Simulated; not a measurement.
# SnO2: a Sn vacancy

Aim: put a Sn vacancy into a supercell of SnO2 (I4/m host), relax it, and see where its spin, its levels and any extra charge sit.

Computed with an electronic-structure code (DFT PBE, scalar-relativistic, plane waves, PAW, unless a step's input says otherwise).

### 1 The structure to begin with

Symmetry: I4/m, No. 87, tetragonal system. Conventional cell: a = 10.747 Å, b = 10.747 Å, c = 3.232 Å, α = 90.00°, β = 90.00°, γ = 90.00°. Sn (site symmetry m) has 6 O at 2.06 to 2.14 Å in its first shell of neighbours. Around O (site symmetry m) lie 3 Sn at 2.06 to 2.11 Å. O (site symmetry m) is surrounded by 3 Sn at 2.11 to 2.14 Å.

Coordinates:

```cif
data_structure
_symmetry_space_group_name_H-M 'I4/m'
_symmetry_Int_Tables_number 87
_cell_length_a 10.7466
_cell_length_b 10.7466
_cell_length_c 3.2325
_cell_angle_alpha 90.000
_cell_angle_beta 90.000
_cell_angle_gamma 90.000
_cell_volume 373.32
loop_
_atom_site_label
_atom_site_type_symbol
_atom_site_symmetry_multiplicity
_atom_site_Wyckoff_symbol
_atom_site_fract_x
_atom_site_fract_y
_atom_site_fract_z
_atom_site_occupancy
Sn1 Sn 8 h 0.66893 0.85108 0.50000 1
O1 O 8 h 0.45704 0.16104 0.00000 1
O2 O 8 h 0.79440 0.84507 0.00000 1
```

The runs take a perfect supercell of 36 atoms; the defect goes to fractional position (0.182, 0.480, 0.056).

### 2 The perfect supercell

input.yaml

```yaml
crystal:
  lattice:
    - [-5.37331, 5.37331, 1.616233]
    - [-5.37331, -5.37331, 1.616233]
    - [0.0, 0.0, 9.697398]
  atoms:
    - { symbol: Sn, position: [0.182143, 0.479991, 0.056311] }
    - { symbol: Sn, position: [0.182144, 0.479991, 0.389644] }
    - { symbol: Sn, position: [0.182145, 0.479991, 0.722977] }
    - { symbol: Sn, position: [0.47999, 0.817856, 0.117026] }
    - { symbol: Sn, position: [0.479991, 0.817856, 0.450359] }
    - { symbol: Sn, position: [0.479992, 0.817856, 0.783692] }
    - { symbol: Sn, position: [0.520008, 0.182144, 0.216308] }
    - { symbol: Sn, position: [0.520009, 0.182144, 0.549641] }
    - { symbol: Sn, position: [0.52001, 0.182144, 0.882974] }
    - { symbol: Sn, position: [0.817858, 0.520009, 0.277022] }
    - { symbol: Sn, position: [0.817856, 0.520009, 0.610356] }
    - { symbol: Sn, position: [0.817857, 0.520009, 0.943689] }
    - { symbol: O, position: [0.704006, 0.381916, 0.152346] }
    - { symbol: O, position: [0.704004, 0.381916, 0.48568] }
    - { symbol: O, position: [0.704005, 0.381916, 0.819013] }
    - { symbol: O, position: [0.381914, 0.295995, 0.053682] }
    - { symbol: O, position: [0.381915, 0.295995, 0.387015] }
    - { symbol: O, position: [0.381916, 0.295995, 0.720348] }
    - { symbol: O, position: [0.618084, 0.704005, 0.279652] }
    - { symbol: O, position: [0.618085, 0.704005, 0.612985] }
    - { symbol: O, position: [0.618086, 0.704005, 0.946318] }
    - { symbol: O, position: [0.295995, 0.618084, 0.180987] }
    - { symbol: O, position: [0.295996, 0.618084, 0.51432] }
    - { symbol: O, position: [0.295994, 0.618084, 0.847654] }
    - { symbol: O, position: [0.050675, 0.36053, 0.264799] }
    - { symbol: O, position: [0.050673, 0.36053, 0.598133] }
    - { symbol: O, position: [0.050674, 0.36053, 0.931466] }
    - { symbol: O, position: [0.360532, 0.949327, 0.28169] }
    - { symbol: O, position: [0.36053, 0.949327, 0.615024] }
    - { symbol: O, position: [0.360531, 0.949327, 0.948357] }
    - { symbol: O, position: [0.949326, 0.63947, 0.068534] }
    - { symbol: O, position: [0.949327, 0.63947, 0.401867] }
    - { symbol: O, position: [0.949328, 0.63947, 0.7352] }
    - { symbol: O, position: [0.639469, 0.050673, 0.051643] }
    - { symbol: O, position: [0.63947, 0.050673, 0.384976] }
    - { symbol: O, position: [0.639471, 0.050673, 0.718309] }
basis:
  ecutwfc: 420
  fft_grid_basis: typed
kpoints:
  mp_grid: { grid: [2, 2, 1] }
hamiltonian:
  xc: pbe
  pseudopotentials: { kind: paw }
scf:
  occupations: { method: gaussian, width: 0.05 }
output:
  forces: true
  stress: false
  eigenvalues: true
  bader: false
  write_density: true
  volumetric_format: npy
```

Command:

```console
$ dft run input.yaml --threads 4 --pin off --max-ram 10240MiB --backend cpu --events-out ev --progress --plain --runs-dir out
```

Output, cut to the lines that bear on the results:

```text
Warning: the atoms were moved onto the symmetric positions of the space group found under crystal.symmetry.tolerance 1.0e-5 (fractional; no operation is sought that the atoms, as they stand in a round, miss by more than twice it, and no atom is moved by as much as it), and the run uses [...]
Warning: RAYON_NUM_THREADS=4 ignored (pool sized by the plan → 4); use --threads N
[...]
Pseudopotentials: kind: paw
Pseudopotential: Sn, paw, valence charge 14, recommended cutoff 420 eV (normal), Sn.paw
Pseudopotential: O, paw, valence charge 6, recommended cutoff 420 eV (normal), O.paw
Functional definition: PBE
[...]
Crystal: 36 atoms, lattice volume = 559.975 Å³
Basis set: ecut = 420 eV, 10947 PW (Γ), exchange–correlation on 108×108×144 points (8 copies of the dense FFT grid, shifted against one another)
[...]
k-points: 4
[...]
SCF iter   1: F=—  HF=-85905.077783 eV  |F-HF|=—  |Δ(HF+E_count)|=         —  Δρ=2.25e-3  dr2=2.98e-2  ethr=1.77e-3  ⟨swp⟩=5.0  Hψ=2931  notcnv=0  defer=76
[...]
SCF iter   8: F=-85905.090906 eV  HF=-85905.090906 eV  |F-HF|=3.23e-9  |Δ(HF+E_count)|=   8.04e-8  Δρ=1.73e-6  dr2=1.76e-8  ethr=3.21e-11  ⟨swp⟩=15.0  Hψ=3427  notcnv=0
[...]
SCF converged after 8 iterations
Free energy (F): -85905.090906 eV
[...]
E sigma→0 (E₀):  -85905.090906 eV
Fermi energy:    5.986293 eV
[...]
--- Forces (eV/Å), atoms counted from 1 ---
  atom   1  Sn    -0.14244493     0.02738867     0.00020275
  atom   2  Sn    -0.14244493     0.02738867     0.00020275
  atom   3  Sn    -0.14244493     0.02738867     0.00020275
  atom   4  Sn     0.02736335     0.14226854    -0.00005337
  atom   5  Sn     0.02736335     0.14226854    -0.00005337
  atom   6  Sn     0.02736335     0.14226854    -0.00005337
  atom   7  Sn    -0.02736335    -0.14226854     0.00005337
  atom   8  Sn    -0.02736335    -0.14226854     0.00005337
[...]
--- Band table (eV) ---
[...]
```

Wall time 9.1 s (4 threads of Arm Neoverse V1, shared host); peak memory 2.1 GiB.

### 3 Relaxing the defect cell

Atoms within 3.2 Å of the site are nudged at random by about 0.03 Å, and the nearest get small starting moments, so that symmetry and spin can break.

input.yaml: that of step 2 with these lines changed.

```diff
@@ -6,3 +6,2 @@
   atoms:
-    - { symbol: Sn, position: [0.182143, 0.479991, 0.056311] }
     - { symbol: Sn, position: [0.182144, 0.479991, 0.389644] }
@@ -21,3 +20,3 @@
     - { symbol: O, position: [0.704005, 0.381916, 0.819013] }
-    - { symbol: O, position: [0.381914, 0.295995, 0.053682] }
+    - { symbol: O, position: [0.3796449536, 0.2893984327, 0.0539061702], spin: 0.5 }
     - { symbol: O, position: [0.381915, 0.295995, 0.387015] }
@@ -27,8 +26,8 @@
     - { symbol: O, position: [0.618086, 0.704005, 0.946318] }
-    - { symbol: O, position: [0.295995, 0.618084, 0.180987] }
+    - { symbol: O, position: [0.2976391665, 0.6199113414, 0.1815215204], spin: 0.5 }
     - { symbol: O, position: [0.295996, 0.618084, 0.51432] }
-    - { symbol: O, position: [0.295994, 0.618084, 0.847654] }
-    - { symbol: O, position: [0.050675, 0.36053, 0.264799] }
+    - { symbol: O, position: [0.2979780412, 0.618737237, 0.8478623713], spin: 0.5 }
+    - { symbol: O, position: [0.0516538388, 0.3655657256, 0.2645324813], spin: 0.5 }
     - { symbol: O, position: [0.050673, 0.36053, 0.598133] }
-    - { symbol: O, position: [0.050674, 0.36053, 0.931466] }
+    - { symbol: O, position: [0.0535206571, 0.3570949772, 0.9381798273], spin: 0.5 }
     - { symbol: O, position: [0.360532, 0.949327, 0.28169] }
@@ -36,3 +35,3 @@
     - { symbol: O, position: [0.360531, 0.949327, 0.948357] }
-    - { symbol: O, position: [0.949326, 0.63947, 0.068534] }
+    - { symbol: O, position: [0.9541003088, 0.6392371117, 0.069343058], spin: 0.5 }
     - { symbol: O, position: [0.949327, 0.63947, 0.401867] }
@@ -42,2 +41,4 @@
     - { symbol: O, position: [0.639471, 0.050673, 0.718309] }
+magnetization:
+  spin_polarized: true
 basis:
@@ -55,5 +56,10 @@
   stress: false
-  eigenvalues: true
+  eigenvalues: false
   bader: false
-  write_density: true
+  write_density: false
   volumetric_format: npy
+  populations: true
+relax:
+  adjacent_minimum: "off"
+  max_steps: 30
+  f_tol: 0.05
```

Command:

```console
$ dft run input.yaml --threads 4 --pin off --max-ram 10240MiB --backend cpu --events-out ev --progress --plain --runs-dir out
```

Output:

```text
settings of this run that can trade accuracy for cost: output.eigenvalues: false. Do not mix this run's numbers with those of runs without the same settings; the input reference describes each key
Warning: RAYON_NUM_THREADS=4 ignored (pool sized by the plan → 4); use --threads N
Engine: dft, aarch64-unknown-linux-gnu
Pseudopotentials: kind: paw
Pseudopotential: Sn, paw, valence charge 14, recommended cutoff 420 eV (normal), Sn.paw
Pseudopotential: O, paw, valence charge 6, recommended cutoff 420 eV (normal), O.paw
Functional definition: PBE
  parameter kappa = 0.804
  parameter beta = 0.06672455060314922
  exchange = pbe_x(kappa = kappa, mu = beta*pi^2/3)
  correlation = pbe_c(beta = beta)
Crystal: 35 atoms, lattice volume = 559.975 Å³
Basis set: ecut = 420 eV, 10947 PW (Γ), exchange–correlation on 108×108×144 points (8 copies of the dense FFT grid, shifted against one another)
Bands: 186, of which v1, the nominal top of the filled ones, is band 149 counted from 1 (148 counted from 0)
Symmetry: 1 space group operations
Space group: P1 (ITA 1), of the structure as read, at distance tolerance 8.2e-5 Å
Magnetic group: BNS 1.1 (UNI 1), of the structure as read, at distance tolerance 8.2e-5 Å
k-points: 4
Non-local potential: Sn, projectors of the file, l = 0: 2, l = 1: 2, l = 2: 2, l = 3: 2
Non-local potential: O, projectors of the file, l = 0: 2, l = 1: 2, l = 2: 1
PAW form: soft (Blöchl's): semilocal exchange-correlation on the pseudo side does not see the compensation charge
PAW one-centre angular grid: Sn, 590 points (default); XC on 64 Gauss nodes
PAW one-centre angular grid: O, 110 points (default); XC on 64 Gauss nodes
Initial density: superposition of atomic densities (chi_scale 0.1, normalization cell, long waves kept (reshape's long-wave potential 0.53 eV rms))
Starting moments: Σ|m| = 3 μB on 6 of 35 sites
Initial wavefunctions: pseudopotential atomic-orbital guess
Functional: x = pbe(κ = 0.804, μ = 0.2195149727645171), c = pbe(β = 0.06672455060314922)
SCF iter   1: F=—  HF=-79876.308922 eV  |F-HF|=—  |Δ(HF+E_count)|=         —  Δρ=4.39e-2 (↑4.22e-2 ↓4.39e-2)  dr2=4.26e1  dr2_m=3.99e-1  M=2.000 μB ∫|m|=2.492 μB  β_m=0.30  ethr=3.10e-3  ⟨swp⟩=5.0  Hψ=5537  notcnv=0  defer=117
preconditioner: auto → none  [metal: Δε(μ)=0.019 eV  Ē_g=18.987 eV  σ=0.050 eV  W_gap=0.21  n_scr=140 (ndim 8)  ℏωp=27.1 eV  f_vac=0.185  D(μ)=10.49/eV (n_scr^D=54)  sad-step TF]
SCF iter   2: F=—  HF=-79872.894161 eV  |F-HF|=—  |Δ(HF+E_count)|=    3.41e0  Δρ=4.57e-2 (↑2.76e-2 ↓4.57e-2)  dr2=2.78e1  dr2_m=1.59e0  M=4.000 μB ∫|m|=4.231 μB  β_m=0.30  ethr=3.10e-3  ⟨swp⟩=2.0  Hψ=2225  notcnv=0  defer=236
SCF iter   3: F=—  HF=-79877.616236 eV  |F-HF|=—  |Δ(HF+E_count)|=    4.72e0  Δρ=6.03e-2 (↑3.64e-2 ↓6.03e-2)  dr2=7.79e1  dr2_m=1.47e0  M=1.919 μB ∫|m|=2.360 μB  β_m=0.30  ethr=3.10e-3  ⟨swp⟩=3.0  Hψ=2596  notcnv=0  defer=230
SCF iter   4: F=—  HF=-79874.275506 eV  |F-HF|=—  |Δ(HF+E_count)|=    3.34e0  Δρ=4.57e-2 (↑3.24e-2 ↓4.57e-2)  dr2=5.15e1  dr2_m=6.87e-1  M=2.001 μB ∫|m|=2.341 μB  β_m=0.30  ethr=3.10e-3  ⟨swp⟩=3.0  Hψ=2427  notcnv=0  defer=245
SCF iter   5: F=—  HF=-79871.252826 eV  |F-HF|=—  |Δ(HF+E_count)|=    3.02e0  Δρ=4.57e-2 (↑2.23e-2 ↓4.57e-2)  dr2=3.94e1  dr2_m=1.22e0  M=2.003 μB ∫|m|=2.355 μB  β_m=0.30  ethr=3.10e-3  ⟨swp⟩=3.4  Hψ=2719  notcnv=0  defer=230
SCF iter   6: F=—  HF=-79870.378711 eV  |F-HF|=—  |Δ(HF+E_count)|=   8.74e-1  Δρ=3.34e-2 (↑1.16e-2 ↓3.34e-2)  dr2=1.52e1  dr2_m=1.08e0  M=3.489 μB ∫|m|=3.671 μB  β_m=0.30  ethr=3.10e-3  ⟨swp⟩=2.1  Hψ=2222  notcnv=0  defer=237
SCF iter   7: F=—  HF=-79870.755564 eV  |F-HF|=—  |Δ(HF+E_count)|=   3.77e-1  Δρ=4.50e-2 (↑2.61e-2 ↓4.50e-2)  dr2=4.27e1  dr2_m=1.02e0  M=2.014 μB ∫|m|=2.369 μB  β_m=0.30  ethr=3.10e-3  ⟨swp⟩=2.5  Hψ=1621  notcnv=0  defer=237
SCF iter   8: F=—  HF=-79870.407924 eV  |F-HF|=—  |Δ(HF+E_count)|=   3.48e-1  Δρ=3.83e-2 (↑2.60e-2 ↓3.83e-2)  dr2=3.84e1  dr2_m=5.01e-1  M=2.000 μB ∫|m|=2.316 μB  β_m=0.30  ethr=3.10e-3  ⟨swp⟩=2.0  Hψ=1772  notcnv=0  defer=232
[... 106 lines left out ...]
  atoms:
    - { symbol: Sn, position: [0.18662860766189387, 0.48936105195197527, 0.3862237881035624] }
    - { symbol: Sn, position: [0.18639073713999116, 0.49031013741726254, 0.7243325576639046] }
    - { symbol: Sn, position: [0.47233050892069517, 0.8138049103948021, 0.1184993707742733] }
    - { symbol: Sn, position: [0.4865141512790283, 0.8175480751689121, 0.4494318528054512] }
    - { symbol: Sn, position: [0.4808873585434024, 0.8145414449863599, 0.7842776601629495] }
    - { symbol: Sn, position: [0.5140445255922733, 0.18724003840456782, 0.2214538619726823] }
    - { symbol: Sn, position: [0.517774916294648, 0.1838600796172505, 0.5501606607515054] }
    - { symbol: Sn, position: [0.5149210811175715, 0.1865702380223585, 0.8781535936605025] }
    - { symbol: Sn, position: [0.8198181607953161, 0.5178326420293233, 0.2756491218267626] }
    - { symbol: Sn, position: [0.8194994967290649, 0.5193910571786481, 0.6103410482350446] }
    - { symbol: Sn, position: [0.8164533513906183, 0.518330669141279, 0.9457932823234776] }
    - { symbol: O, position: [0.7003117430214127, 0.3823233776026526, 0.1539067032398502] }
    - { symbol: O, position: [0.7026652715097411, 0.3835174342084805, 0.48606860948141783] }
    - { symbol: O, position: [0.7027664034165191, 0.38328474234298726, 0.8178779564502932] }
    - { symbol: O, position: [0.3852487672646818, 0.27604912240065005, 0.05589994785936818] }
    - { symbol: O, position: [0.37863140226866665, 0.29611502220977326, 0.3909174729919823] }
    - { symbol: O, position: [0.3790078238185885, 0.29711769748591804, 0.7186877485283647] }
    - { symbol: O, position: [0.6233321935133317, 0.7074891362783516, 0.2766378218808953] }
    - { symbol: O, position: [0.6245358322731723, 0.7068579705597678, 0.6113309750927125] }
    - { symbol: O, position: [0.6215431343175026, 0.7081835918207553, 0.9467188763173107] }
    - { symbol: O, position: [0.3067093886840736, 0.6088352514440365, 0.18799965138768482] }
    - { symbol: O, position: [0.3016984552471682, 0.6200726440249138, 0.5139469126822223] }
    - { symbol: O, position: [0.31059826423547177, 0.6104066279631181, 0.8407060703540706] }
    - { symbol: O, position: [0.040835356965158914, 0.3520685003234282, 0.2803429486600455] }
    - { symbol: O, position: [0.05481176952156555, 0.37089152015189863, 0.5967016636868625] }
    - { symbol: O, position: [0.03821864489806867, 0.3529331679271589, 0.9231394041477121] }
    - { symbol: O, position: [0.36604803418932685, 0.9497769686867961, 0.2829946955329737] }
    - { symbol: O, position: [0.36659234967418264, 0.949233815231331, 0.6132977178596677] }
    - { symbol: O, position: [0.36362150283984473, 0.9480578682768744, 0.9465085870361852] }
    - { symbol: O, position: [0.9453737582258809, 0.6352480084336402, 0.06935723018611756] }
    - { symbol: O, position: [0.9481780988410217, 0.6392335647342738, 0.40138015844476954] }
    - { symbol: O, position: [0.9477452943257006, 0.6395263168088304, 0.7371257694142896] }
    - { symbol: O, position: [0.630379404392144, 0.05471561849834883, 0.05202270118226428] }
    - { symbol: O, position: [0.6380098426074395, 0.05423615222090139, 0.3849489492778897] }
    - { symbol: O, position: [0.6356993344848341, 0.05229636165237567, 0.7190740585249348] }
--- Löwdin populations: 35 sites ---
  site symbol       q [e]    m [muB]
     0     Sn     12.2777    -0.0227
     1     Sn     12.2783    -0.0240
     2     Sn     12.2775    -0.0157
     3     Sn     12.2868    -0.0043
     4     Sn     12.2806    -0.0122
     5     Sn     12.2656    -0.0224
     6     Sn     12.2852    -0.0037
     7     Sn     12.2682    -0.0231
     8     Sn     12.2769    -0.0288
     9     Sn     12.2885    -0.0064
    10     Sn     12.2743    -0.0281
    11      O      6.7968     0.0029
    12      O      6.7938     0.0295
    13      O      6.7922     0.0281
    14      O      6.5581     0.5991
    15      O      6.7924     0.0218
    16      O      6.7914     0.0248
    17      O      6.7783     0.0726
    18      O      6.7836     0.0453
    19      O      6.7791     0.0510
    20      O      6.6845     0.3110
    21      O      6.8023     0.0124
    22      O      6.6652     0.3595
    23      O      6.4917     0.7467
    24      O      6.7580     0.0673
    25      O      6.4981     0.7368
    26      O      6.7719     0.0124
    27      O      6.7747     0.0181
    28      O      6.7604     0.0244
    29      O      6.5753     0.5638
    30      O      6.7665     0.0342
    31      O      6.7645     0.0401
    32      O      6.6579     0.3713
    33      O      6.7735     0.0155
    34      O      6.7699     0.0243
  spilling = 0.005236 (of n_electrons = 298.000000)
settings of this run that can trade accuracy for cost: output.eigenvalues: false. Do not mix this run's numbers with those of runs without the same settings; the input reference describes each key
```

Run time: 4 min. Hardware: 4 threads of Arm Neoverse V1, shared host; peak memory 2.3 GiB.

```tsv
step	energy from step 1 (eV)	largest force component (eV/Å)
1	0.000	1.104
2	-0.263	0.416
3	-0.038	1.438
4	-0.365	0.190
5	-0.377	0.147
6	-0.387	0.081
7	-0.391	0.036
```

(Part 1 of 3 ends here.)
